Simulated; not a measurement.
# Cu3Pd (Pm-3m): test of the smearing width, by script

How much does the smearing width move the energy of Cu3Pd (Pm-3m)? The task is a test of the smearing width, for Cu3Pd (Pm-3m).

Program: the Python package of the program. Level of theory: DFT PBEsol, plane waves, PAW. These are calculated values, not measurements.

## (1) The structure

It takes space group Pm-3m (No. 221, cubic). Conventional cell: a = 3.690 Å, b = 3.690 Å, c = 3.690 Å, α = 90.00°, β = 90.00°, γ = 90.00°. Cu (site symmetry 4/mmm) is surrounded by 8 Cu at 2.61 Å and 4 Pd at 2.61 Å. Pd (site symmetry m-3m) has 12 Cu at 2.61 Å in its first shell of neighbours.

The script holds or builds the structure itself.

## (2) The script

cu3pd_smear.py

```python
# -*- coding: utf-8 -*-
'''Smearing width test for Cu3Pd.'''

import dft as az
import matplotlib.pyplot as plt

lattice = az.Lattice.of(
    (3.69, 0.0, 0.0),
    (0.0, 3.69, 0.0),
    (0.0, 0.0, 3.69),
)
sites = [
    ('Cu', (0.0, 0.5, 0.5)),
    ('Cu', (0.5, 0.0, 0.5)),
    ('Cu', (0.5, 0.5, 0.0)),
    ('Pd', (0.0, 0.0, 0.0)),
]
xtal = az.Crystal(lattice=lattice)
for symbol, position in sites:
    xtal = xtal.atom(symbol, position)

job = (
    xtal.calculation()
    .functional(az.Functional.PBESOL)
    .basis(34 * az.Ry)
    .kpoints(6)
)

rows = []
for value in [0.3, 0.2, 0.1, 0.05]:
    summary = job.occupations('cold', width=value).run().report
    rows.append((value, summary['free_energy_ev'] / len(summary['lattice']['sites']), summary['n_iterations'], summary['n_kpoints']))

print('  width (eV)   F/atom (eV)    iterations      k-points')
for row in rows:
    print(f'{str(row[0]):>12s}  {row[1]:12.5f}  {row[2]:12d}  {row[3]:12d}')

# differences from the last row
for row in rows[:-1]:
    shift = 1000 * (row[1] - rows[-1][1])
    print(f'{row[0]}: {shift:+.2f} meV/atom' + ('  (within 2 meV)' if abs(shift) < 2 else ''))
plt.figure(figsize=(4.5, 3))
plt.plot([str(row[0]) for row in rows], [1000 * (row[1] - rows[-1][1]) for row in rows], 'o-')
plt.xlabel('width (eV)')
plt.ylabel('F - F(last) (meV/atom)')
plt.tight_layout()
plt.savefig('smear.png', dpi=100)
```

## (3) Running it

Started as:

```bash
$ python cu3pd_smear.py
```

Log:

```text
  width (eV)   F/atom (eV)    iterations      k-points
         0.3   -6668.33215             8            20
         0.2   -6668.33540             8            20
         0.1   -6668.33480             8            20
        0.05   -6668.33442             8            20
0.3: +2.26 meV/atom
0.2: -0.98 meV/atom  (within 2 meV)
0.1: -0.38 meV/atom  (within 2 meV)
```

Run time: 10 s. Hardware: 1 thread of Arm Neoverse V2, shared host; peak memory 0.44 GiB.

## (4) What each run gave

From the records of these 4 runs:

| run | width (eV) | energy from run 4 (meV/atom) | the same at zero width (meV/atom) | SCF cycles | CPU time (s) |
| --- | --- | --- | --- | --- | --- |
| 1 | 0.3 | 2.26 | -3.40 | 8 | 2.3 |
| 2 | 0.2 | -0.98 | -1.53 | 8 | 2 |
| 3 | 0.1 | -0.38 | -0.04 | 8 | 2.1 |
| 4 | 0.05 | 0.00 | 0.00 | 8 | 2 |

Energies are free energies F = E - TS of the smeared occupations. 

## (5) Results

| quantity | value |
| --- | --- |
| runs compared | 4 |
| last run but one, from the last | -0.38 meV/atom |
| within 5 meV/atom of the last run from | 0.3 |

Going from 0.05 to 0.3 eV changes F by +2.3 meV an atom. This scheme is built to cancel the term in the square of the width, so the shifts stay small and are partly the mesh's error. Reading the output:
- For a metal this k-point mesh is coarse: on a finer one energies can move by several to tens of meV an atom and pressures by half a GPa or more, differences at one mesh by less.
- The narrowest width needs the finest mesh, so the last row is no converged reference.
